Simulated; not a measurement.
# AlRu: biaxial against axial strain, part 2 of 3

Aim: for AlRu, strain the cell in the xy plane and along z independently.

DFT PBEsol, scalar-relativistic, plane waves, PAW. Earlier steps stand in the parts before.

## 14. Point p = -0.015, q = -0.030

The input, input.yaml:

```yaml
crystal:
  lattice:
    - [2.946726, 0.0, 0.0]
    - [0.0, 2.946726, 0.0]
    - [0.0, 0.0, 2.901852]
  atoms:
    - { symbol: Al, position: [0.0, 0.0, 0.0] }
    - { symbol: Ru, position: [0.5, 0.5, 0.5] }
basis:
  ecutwfc: 420
kpoints:
  mp_grid: { grid: [16, 16, 16] }
hamiltonian:
  xc: pbesol
scf:
  occupations: { method: gaussian, width: 0.15 }
output:
  forces: true
  stress: true
  eigenvalues: true
  write_density: true
  write_potential: true
  elf: true
  volumetric_format: npy
```

The run is started by

```console
dft run input.yaml --threads 1 --pin off --max-ram 2560MiB --backend cpu --events-out ev --progress --plain --runs-dir out
```

The program printed, shortened:

```text
Warning: RAYON_NUM_THREADS=1 ignored (pool sized by the plan → 1); use --threads N
[...]
Pseudopotentials: kind: paw
Pseudopotential: Al, paw, valence charge 3, recommended cutoff 420 eV (normal), Al.paw
Pseudopotential: Ru, paw, valence charge 16, recommended cutoff 420 eV (normal), Ru.paw
Functional definition: PBEsol
[...]
Crystal: 2 atoms, lattice volume = 25.197 Å³
[...]
  atom   2  Ru     0.00000000     0.00000000     0.00000000
[...]
--- Stress (GPa, compression-positive) ---
        9.989602       0.000000       0.000000
        0.000000       9.989602       0.000000
        0.000000       0.000000      13.122757
  P = ⅓ Tr σ = 11.0340 GPa (110.340 kbar)
--- Band table (eV; the first three rows and the last of 405) ---
  k-point 0: bands = ["-54.5401", "-24.5132", "-24.5132", "-24.4915", "7.1767", "13.2662", "13.2726", "17.3462", "17.4543", "17.4543", "23.4107", "23.4107", "23.9015", "28.4727"]
[...]
```

It took 20 s on 1 thread of Intel Xeon at 2.50GHz (Skylake/Cascade Lake), shared host; peak memory 0.42 GiB.

Density in a lattice plane of the grid's cell (edges 2.95 and 2.90 Å, at 0.000 of the third edge), which holds Al.

Ten even steps from ' ' (0.06 e/Å³) to '@' (0.31 e/Å³):
```
        ::--++**######******######**++--::      
      ..--==**######################**==--..    
......::==++##########################++==::....
::----==**####%%%%%%##########%%%%%%####**==----
==++++**##%%%%%%%%%%%%%%%%%%%%%%%%%%%%%%##**++++
****######%%%%%%%%%%%%%%%%%%%%%%%%%%%%%%######**
########%%%%%%%%%%@@@@@@@@@@@@@@%%%%%%%%%%######
##########%%%%%%@@@@@@@@@@@@@@@@@@%%%%%%########
**########%%%%%%@@@@@@@@@@@@@@@@@@%%%%%%########
****########%%%%@@@@@@@@@@@@@@@@@@%%%%########**
**########%%%%%%@@@@@@@@@@@@@@@@@@%%%%%%########
##########%%%%%%@@@@@@@@@@@@@@@@@@%%%%%%########
########%%%%%%%%%%@@@@@@@@@@@@@@%%%%%%%%%%######
****######%%%%%%%%%%%%%%%%%%%%%%%%%%%%%%######**
==++++**##%%%%%%%%%%%%%%%%%%%%%%%%%%%%%%##**++++
::----==**####%%%%%%##########%%%%%%####**==----
......::==++##########################++==::....
      ..--==**######################**==--..    
        ::--++**######******######**++--::      
        ..--++**####**********####**++--..      
```
Columns run along the first of these edges and rows up along the second, over one cell in 24 and 20 even steps from the bottom left corner. Atoms in the plane (fractional): Al at (0.00, 0.00).

ELF in the same plane.

Values, 12 rows by 12 columns:
```
0.07 0.03 0.07 0.27 0.44 0.44 0.42 0.44 0.44 0.27 0.07 0.03
0.03 0.06 0.21 0.40 0.47 0.44 0.42 0.44 0.47 0.40 0.21 0.06
0.20 0.26 0.40 0.48 0.47 0.42 0.40 0.42 0.47 0.48 0.40 0.26
0.41 0.44 0.48 0.47 0.43 0.39 0.38 0.39 0.43 0.47 0.48 0.44
0.44 0.45 0.45 0.43 0.40 0.37 0.36 0.37 0.40 0.43 0.45 0.45
0.44 0.44 0.43 0.41 0.38 0.36 0.36 0.36 0.38 0.41 0.43 0.44
0.44 0.45 0.45 0.43 0.40 0.37 0.36 0.37 0.40 0.43 0.45 0.45
0.41 0.44 0.48 0.47 0.43 0.39 0.38 0.39 0.43 0.47 0.48 0.44
0.20 0.26 0.40 0.48 0.47 0.42 0.40 0.42 0.47 0.48 0.40 0.26
0.03 0.06 0.21 0.40 0.47 0.44 0.42 0.44 0.47 0.40 0.21 0.06
0.07 0.03 0.07 0.27 0.44 0.44 0.42 0.44 0.44 0.27 0.07 0.03
0.12 0.07 0.03 0.20 0.41 0.43 0.42 0.43 0.41 0.20 0.03 0.07
```
Columns run along the first of these edges and rows up along the second, over one cell in 12 and 12 even steps from the bottom left corner. Atoms in the plane (fractional): Al at (0.00, 0.00).

Both are smooth fields of the valence electrons: close to the nuclei they are not physical.

The highest ELF values outside the cores: 0.50 beside Al, off the lines to its neighbours, 1.1 Å from Al; 0.49 on the Al–Ru line, 1.0 Å from Al.

## 15. p = -0.015, q = 0.000

input.yaml, as its differences from that of step 14:

```diff
@@ -4,3 +4,3 @@
     - [0.0, 2.946726, 0.0]
-    - [0.0, 0.0, 2.901852]
+    - [0.0, 0.0, 2.9916]
   atoms:
@@ -20,5 +20 @@
   eigenvalues: true
-  write_density: true
-  write_potential: true
-  elf: true
-  volumetric_format: npy
```

The run is started by

```console
dft run input.yaml --threads 1 --pin off --max-ram 2560MiB --backend cpu --events-out ev --progress --plain --runs-dir out
```

The program printed, shortened:

```text
[...]
SCF converged after 6 iterations
Free energy (F): -6342.307351 eV
[...]
E sigma→0 (E₀):  -6342.298201 eV
Entropy (-TS):   -0.018300 eV (-9.150 meV/atom)
Fermi energy:    16.607258 eV
[...]
--- Forces (eV/Å), atoms counted from 1 ---
  atom   1  Al    -0.00000000     0.00000000     0.00000000
  atom   2  Ru     0.00000000     0.00000000     0.00000000
[...]
--- Stress (GPa, compression-positive) ---
        4.336182       0.000000       0.000000
        0.000000       4.336182       0.000000
        0.000000       0.000000       1.590519
  P = ⅓ Tr σ = 3.4210 GPa (34.210 kbar)
--- Band table (eV; the first three rows and the last of 405) ---
  k-point 0: bands = ["-55.1457", "-25.1272", "-25.1080", "-25.1080", "6.7382", "12.8232", "12.8310", "16.7566", "16.7566", "16.8553", "22.4903", "22.9584", "22.9584", "27.6854"]
[...]
```

It took 19 s on 1 thread of Intel Xeon at 2.50GHz (Skylake/Cascade Lake), shared host; peak memory 0.43 GiB.

## 16. Point p = -0.015, q = 0.030

input.yaml, as its differences from that of step 15:

```diff
@@ -4,3 +4,3 @@
     - [0.0, 2.946726, 0.0]
-    - [0.0, 0.0, 2.9916]
+    - [0.0, 0.0, 3.081348]
   atoms:
```

The run is started by

```console
dft run input.yaml --threads 1 --pin off --max-ram 2560MiB --backend cpu --events-out ev --progress --plain --runs-dir out
```

The program printed, shortened:

```text
[...]
SCF converged after 6 iterations
Free energy (F): -6342.291626 eV
[...]
E sigma→0 (E₀):  -6342.282225 eV
Entropy (-TS):   -0.018801 eV (-9.401 meV/atom)
Fermi energy:    16.031707 eV
[...]
--- Forces (eV/Å), atoms counted from 1 ---
  atom   1  Al     0.00000000     0.00000000     0.00000000
  atom   2  Ru     0.00000000    -0.00000000     0.00000000
[...]
--- Stress (GPa, compression-positive) ---
       -0.477283       0.000000       0.000000
        0.000000      -0.477283       0.000000
        0.000000       0.000000      -7.722690
  P = ⅓ Tr σ = -2.8924 GPa (-28.924 kbar)
--- Band table (eV; the first three rows and the last of 405) ---
  k-point 0: bands = ["-55.7154", "-25.7186", "-25.6672", "-25.6672", "6.3257", "12.3904", "12.4169", "16.1171", "16.1171", "16.3880", "21.1897", "22.5314", "22.5314", "26.8639"]
[...]
```

Run time: 13 s. Hardware: 1 thread of Intel Xeon at 2.50GHz (Skylake/Cascade Lake), shared host; peak memory 0.43 GiB.

## 17. At p = 0.000, q = -0.015

input.yaml, as its differences from that of step 16:

```diff
@@ -2,5 +2,5 @@
   lattice:
-    - [2.946726, 0.0, 0.0]
-    - [0.0, 2.946726, 0.0]
-    - [0.0, 0.0, 3.081348]
+    - [2.9916, 0.0, 0.0]
+    - [0.0, 2.9916, 0.0]
+    - [0.0, 0.0, 2.946726]
   atoms:
```

The run is started by

```console
dft run input.yaml --threads 1 --pin off --max-ram 2560MiB --backend cpu --events-out ev --progress --plain --runs-dir out
```

The program printed, shortened:

```text
[...]
SCF converged after 6 iterations
Free energy (F): -6342.311469 eV
[...]
E sigma→0 (E₀):  -6342.302141 eV
Entropy (-TS):   -0.018655 eV (-9.328 meV/atom)
Fermi energy:    16.306272 eV
[...]
--- Forces (eV/Å), atoms counted from 1 ---
  atom   1  Al    -0.00000000    -0.00000000     0.00000000
  atom   2  Ru     0.00000000    -0.00000000     0.00000000
[...]
--- Stress (GPa, compression-positive) ---
       -0.903993       0.000000       0.000000
        0.000000      -0.903993       0.000000
        0.000000       0.000000       1.800940
  P = ⅓ Tr σ = -0.0023 GPa (-0.023 kbar)
--- Band table (eV; the first three rows and the last of 405) ---
  k-point 0: bands = ["-55.4401", "-25.4162", "-25.4162", "-25.3975", "6.5266", "12.6088", "12.6141", "16.4177", "16.5172", "16.5172", "22.2710", "22.2710", "22.7404", "27.2885"]
[...]
```

Run time: 15 s. Hardware: 1 thread of Intel Xeon at 2.50GHz (Skylake/Cascade Lake), shared host; peak memory 0.43 GiB.

## 18. Point p = 0.000, q = 0.015

input.yaml, as its differences from that of step 17:

```diff
@@ -4,3 +4,3 @@
     - [0.0, 2.9916, 0.0]
-    - [0.0, 0.0, 2.946726]
+    - [0.0, 0.0, 3.036474]
   atoms:
```

The run is started by

```console
dft run input.yaml --threads 1 --pin off --max-ram 2560MiB --backend cpu --events-out ev --progress --plain --runs-dir out
```

The program printed, shortened:

```text
Warning: RAYON_NUM_THREADS=1 ignored (pool sized by the plan → 1); use --threads N
[...]
[... 4 set-up lines as earlier in the session ...]
[...]
Crystal: 2 atoms, lattice volume = 27.175 Å³
[...]
  atom   2  Ru    -0.00000000     0.00000000     0.00000000
[...]
--- Stress (GPa, compression-positive) ---
       -5.368437       0.000000       0.000000
        0.000000      -5.368437       0.000000
        0.000000       0.000000      -7.746217
  P = ⅓ Tr σ = -6.1610 GPa (-61.610 kbar)
--- Band table (eV; the first three rows and the last of 405) ---
  k-point 0: bands = ["-56.0128", "-25.9956", "-25.9791", "-25.9791", "6.1178", "12.1874", "12.1941", "15.8600", "15.8600", "15.9509", "21.3994", "21.8476", "21.8476", "26.5414"]
[...]
```

Run time: 15 s. Hardware: 1 thread of Intel Xeon at 2.50GHz (Skylake/Cascade Lake), shared host; peak memory 0.43 GiB.

## 19. Point p = 0.015, q = -0.030

input.yaml, as its differences from that of step 18:

```diff
@@ -2,5 +2,5 @@
   lattice:
-    - [2.9916, 0.0, 0.0]
-    - [0.0, 2.9916, 0.0]
-    - [0.0, 0.0, 3.036474]
+    - [3.036474, 0.0, 0.0]
+    - [0.0, 3.036474, 0.0]
+    - [0.0, 0.0, 2.901852]
   atoms:
@@ -20 +20,5 @@
   eigenvalues: true
+  write_density: true
+  write_potential: true
+  elf: true
+  volumetric_format: npy
```

The run is started by

```console
dft run input.yaml --threads 1 --pin off --max-ram 2560MiB --backend cpu --events-out ev --progress --plain --runs-dir out
```

The program printed, shortened:

```text
[...]
SCF converged after 6 iterations
Free energy (F): -6342.289948 eV
[...]
E sigma→0 (E₀):  -6342.280638 eV
Entropy (-TS):   -0.018620 eV (-9.310 meV/atom)
Fermi energy:    16.034777 eV
[...]
--- Forces (eV/Å), atoms counted from 1 ---
  atom   1  Al     0.00000000     0.00000000     0.00000000
  atom   2  Ru     0.00000000     0.00000000     0.00000000
[...]
--- Stress (GPa, compression-positive) ---
       -5.546643       0.000000       0.000000
        0.000000      -5.546643       0.000000
        0.000000       0.000000       2.509479
  P = ⅓ Tr σ = -2.8613 GPa (-28.613 kbar)
--- Band table (eV; the first three rows and the last of 405) ---
  k-point 0: bands = ["-55.7159", "-25.7033", "-25.7033", "-25.6471", "6.3260", "12.3988", "12.4067", "16.0062", "16.3083", "16.3083", "21.6141", "21.6141", "23.0280", "26.7809"]
[...]
```

Wall time 20 s (1 thread of Intel Xeon at 2.50GHz (Skylake/Cascade Lake), shared host); peak memory 0.43 GiB.

Density in a lattice plane of the grid's cell (edges 3.04 and 2.90 Å, at 0.000 of the third edge), which holds Al.

Ten even steps from '0' (0.06 e/Å³) to '9' (0.27 e/Å³):
```
000024677776667777642000
001135677777677777653110
112346788777777788764321
234567888877777888876543
556778888888888888887765
677888988888888888988877
778888889999999998888887
777888889999999998888877
777778889999999998887777
777778889999999998887777
777778889999999998887777
777888889999999998888877
778888889999999998888887
677888988888888888988877
556778888888888888887765
234567888877777888876543
112346788777777788764321
001135677777677777653110
000024677776667777642000
000023567776667776532000
```
Columns run along the first of these edges and rows up along the second, over one cell in 24 and 20 even steps from the bottom left corner. Atoms in the plane (fractional): Al at (0.00, 0.00).

ELF in the same plane.

Values, 12 rows by 12 columns:
```
0.08 0.03 0.07 0.30 0.43 0.42 0.40 0.42 0.43 0.30 0.07 0.03
0.03 0.07 0.22 0.43 0.47 0.42 0.40 0.42 0.47 0.43 0.22 0.07
0.20 0.28 0.42 0.50 0.47 0.41 0.38 0.41 0.47 0.50 0.42 0.28
0.43 0.46 0.49 0.48 0.43 0.39 0.37 0.39 0.43 0.48 0.49 0.46
0.46 0.46 0.46 0.43 0.40 0.37 0.36 0.37 0.40 0.43 0.46 0.46
0.45 0.45 0.44 0.41 0.38 0.37 0.36 0.37 0.38 0.41 0.44 0.45
0.46 0.46 0.46 0.43 0.40 0.37 0.36 0.37 0.40 0.43 0.46 0.46
0.43 0.46 0.49 0.48 0.43 0.39 0.37 0.39 0.43 0.48 0.49 0.46
0.20 0.28 0.42 0.50 0.47 0.41 0.38 0.41 0.47 0.50 0.42 0.28
0.03 0.07 0.22 0.43 0.47 0.42 0.40 0.42 0.47 0.43 0.22 0.07
0.08 0.03 0.07 0.30 0.43 0.42 0.40 0.42 0.43 0.30 0.07 0.03
0.13 0.07 0.03 0.22 0.40 0.42 0.39 0.42 0.40 0.22 0.03 0.07
```
Columns run along the first of these edges and rows up along the second, over one cell in 12 and 12 even steps from the bottom left corner. Atoms in the plane (fractional): Al at (0.00, 0.00).

Both are smooth fields of the valence electrons: close to the nuclei they are not physical.

Outside the cores ELF peaks at 0.51 beside Al, off the lines to its neighbours, 1.1 Å from Al; 0.51 on the Al–Ru line, 1.0 Å from Al.

## 20. At p = 0.015, q = 0.000

input.yaml, as its differences from that of step 19:

```diff
@@ -4,3 +4,3 @@
     - [0.0, 3.036474, 0.0]
-    - [0.0, 0.0, 2.901852]
+    - [0.0, 0.0, 2.9916]
   atoms:
@@ -20,5 +20 @@
   eigenvalues: true
-  write_density: true
-  write_potential: true
-  elf: true
-  volumetric_format: npy
```

The run is started by

```console
dft run input.yaml --threads 1 --pin off --max-ram 2560MiB --backend cpu --events-out ev --progress --plain --runs-dir out
```

The program printed, shortened:

```text
Warning: RAYON_NUM_THREADS=1 ignored (pool sized by the plan → 1); use --threads N
[...]
[... 4 set-up lines as earlier in the session ...]
[...]
Crystal: 2 atoms, lattice volume = 27.583 Å³
[...]
  atom   2  Ru     0.00000000     0.00000000     0.00000000
[...]
--- Stress (GPa, compression-positive) ---
       -9.697949       0.000000       0.000000
        0.000000      -9.697949       0.000000
        0.000000       0.000000      -7.360162
  P = ⅓ Tr σ = -8.9187 GPa (-89.187 kbar)
--- Band table (eV; the first three rows and the last of 405) ---
  k-point 0: bands = ["-56.2912", "-26.2693", "-26.2693", "-26.2531", "5.9203", "11.9834", "11.9877", "15.5407", "15.6323", "15.6323", "21.1941", "21.1941", "21.6431", "26.1629"]
[...]
```

Run time: 16 s. Hardware: 1 thread of Intel Xeon at 2.50GHz (Skylake/Cascade Lake), shared host; peak memory 0.43 GiB.

## 21. Point p = 0.015, q = 0.030

input.yaml, as its differences from that of step 20:

```diff
@@ -4,3 +4,3 @@
     - [0.0, 3.036474, 0.0]
-    - [0.0, 0.0, 2.9916]
+    - [0.0, 0.0, 3.081348]
   atoms:
```

The run is started by

```console
dft run input.yaml --threads 1 --pin off --max-ram 2560MiB --backend cpu --events-out ev --progress --plain --runs-dir out
```

The program printed, shortened:

```text
[...]
SCF converged after 6 iterations
Free energy (F): -6342.217333 eV
[...]
E sigma→0 (E₀):  -6342.207020 eV
Entropy (-TS):   -0.020626 eV (-10.313 meV/atom)
Fermi energy:    14.884886 eV
[...]
--- Forces (eV/Å), atoms counted from 1 ---
  atom   1  Al    -0.00000000    -0.00000000     0.00000000
  atom   2  Ru     0.00000000    -0.00000000     0.00000000
[...]
--- Stress (GPa, compression-positive) ---
      -13.169086       0.000000       0.000000
        0.000000     -13.169086       0.000000
        0.000000       0.000000     -15.229574
  P = ⅓ Tr σ = -13.8559 GPa (-138.559 kbar)
--- Band table (eV; the first three rows and the last of 405) ---
  k-point 0: bands = ["-56.8329", "-26.8165", "-26.8022", "-26.8022", "5.5386", "11.5823", "11.5880", "15.0129", "15.0129", "15.0966", "20.3686", "20.7974", "20.7974", "25.4537"]
[...]
```

Wall time 15 s (1 thread of Intel Xeon at 2.50GHz (Skylake/Cascade Lake), shared host); peak memory 0.44 GiB.

## 22. Point p = 0.030, q = -0.015

input.yaml, as its differences from that of step 21:

```diff
@@ -2,5 +2,5 @@
   lattice:
-    - [3.036474, 0.0, 0.0]
-    - [0.0, 3.036474, 0.0]
-    - [0.0, 0.0, 3.081348]
+    - [3.081348, 0.0, 0.0]
+    - [0.0, 3.081348, 0.0]
+    - [0.0, 0.0, 2.946726]
   atoms:
```

The run is started by

```console
dft run input.yaml --threads 1 --pin off --max-ram 2560MiB --backend cpu --events-out ev --progress --plain --runs-dir out
```

The program printed, shortened:

```text
Warning: RAYON_NUM_THREADS=1 ignored (pool sized by the plan → 1); use --threads N
[...]
[... 4 set-up lines as earlier in the session ...]
[...]
Crystal: 2 atoms, lattice volume = 27.978 Å³
[...]
  atom   2  Ru    -0.00000000    -0.00000000     0.00000000
[...]
--- Stress (GPa, compression-positive) ---
      -13.519630       0.000000       0.000000
        0.000000     -13.519630       0.000000
        0.000000       0.000000      -6.573458
  P = ⅓ Tr σ = -11.2042 GPa (-112.042 kbar)
--- Band table (eV; the first three rows and the last of 405) ---
  k-point 0: bands = ["-56.5523", "-26.5400", "-26.5400", "-26.4915", "5.7329", "11.7842", "11.7894", "15.1546", "15.4327", "15.4327", "20.5695", "20.5695", "21.9216", "25.6787"]
[...]
```

It took 15 s on 1 thread of Intel Xeon at 2.50GHz (Skylake/Cascade Lake), shared host; peak memory 0.43 GiB.

## 23. At p = 0.030, q = 0.015

input.yaml, as its differences from that of step 22:

```diff
@@ -4,3 +4,3 @@
     - [0.0, 3.081348, 0.0]
-    - [0.0, 0.0, 2.946726]
+    - [0.0, 0.0, 3.036474]
   atoms:
@@ -20 +20,5 @@
   eigenvalues: true
+  write_density: true
+  write_potential: true
+  elf: true
+  volumetric_format: npy
```

The run is started by

```console
dft run input.yaml --threads 1 --pin off --max-ram 2560MiB --backend cpu --events-out ev --progress --plain --runs-dir out
```

The program printed, shortened:

```text
[...]
SCF converged after 6 iterations
Free energy (F): -6342.178069 eV
[...]
E sigma→0 (E₀):  -6342.167554 eV
Entropy (-TS):   -0.021030 eV (-10.515 meV/atom)
Fermi energy:    14.616637 eV
[...]
--- Forces (eV/Å), atoms counted from 1 ---
  atom   1  Al     0.00000000     0.00000000     0.00000000
  atom   2  Ru     0.00000000    -0.00000000    -0.00000000
[...]
--- Stress (GPa, compression-positive) ---
      -16.728586      -0.000000      -0.000000
       -0.000000     -16.728586      -0.000000
       -0.000000      -0.000000     -14.706259
  P = ⅓ Tr σ = -16.0545 GPa (-160.545 kbar)
--- Band table (eV; the first three rows and the last of 405) ---
  k-point 0: bands = ["-57.0963", "-27.0756", "-27.0756", "-27.0617", "5.3540", "11.3881", "11.3915", "14.7118", "14.7962", "14.7962", "20.1761", "20.1761", "20.6058", "25.0922"]
[...]
```

It took 20 s on 1 thread of Intel Xeon at 2.50GHz (Skylake/Cascade Lake), shared host; peak memory 0.45 GiB.

Density in a lattice plane of the grid's cell (edges 3.08 and 3.04 Å, at 0.000 of the third edge), which holds Al.

Ten even steps from ' ' (0.06 e/Å³) to '@' (0.25 e/Å³):
```
      ..::==**########******########**==::..    
    ....--++##########******##########++--....  
....::--++**%%%%%%##############%%%%%%**++--::..
----==++##%%%%%%%%%%##########%%%%%%%%%%##++==--
******##%%%%@@%%%%%%%%%%##%%%%%%%%%%@@%%%%##****
######%%%%%%%%%%%%%%%%%%%%%%%%%%%%%%%%%%%%%%####
######%%%%%%%%%%%%%%%%@@@@@@%%%%%%%%%%%%%%%%####
##########%%%%%%%%@@@@@@@@@@@@@@%%%%%%%%########
****########%%%%%%@@@@@@@@@@@@@@%%%%%%########**
******######%%%%%%@@@@@@@@@@@@@@%%%%%%######****
****########%%%%%%@@@@@@@@@@@@@@%%%%%%########**
##########%%%%%%%%@@@@@@@@@@@@@@%%%%%%%%########
######%%%%%%%%%%%%%%%%@@@@@@%%%%%%%%%%%%%%%%####
######%%%%%%%%%%%%%%%%%%%%%%%%%%%%%%%%%%%%%%####
******##%%%%@@%%%%%%%%%%##%%%%%%%%%%@@%%%%##****
----==++##%%%%%%%%%%##########%%%%%%%%%%##++==--
....::--++**%%%%%%##############%%%%%%**++--::..
    ....--++##########******##########++--....  
      ..::==**########******########**==::..    
        ::==**######**********######**==::      
```
Columns run along the first of these edges and rows up along the second, over one cell in 24 and 20 even steps from the bottom left corner. Atoms in the plane (fractional): Al at (0.00, 0.00).

ELF in the same plane.

Ten even steps from '0' (0.01) to '9' (0.51):
```
210002578887778887520001
000014688887778888641000
000136899887778899863100
112468999887778899986421
456789999877777899998765
778899998877777889999887
888999888777777788899988
888888877776667777888888
888887777766666777778888
888877777666666677777888
888887777766666777778888
888888877776667777888888
888999888777777788899988
778899998877777889999887
456789999877777899998765
112468999887778899986421
000136899887778899863100
000014688887778888641000
210002578887778887520001
221002468887778886420012
```
Columns run along the first of these edges and rows up along the second, over one cell in 24 and 20 even steps from the bottom left corner. Atoms in the plane (fractional): Al at (0.00, 0.00).

Both are smooth fields of the valence electrons: close to the nuclei they are not physical.

The highest ELF values outside the cores: 0.52 on the Al–Ru line, 1.0 Å from Al; 0.51 beside Al, off the lines to its neighbours, 1.1 Å from Al.

[end of part 2 of 3]
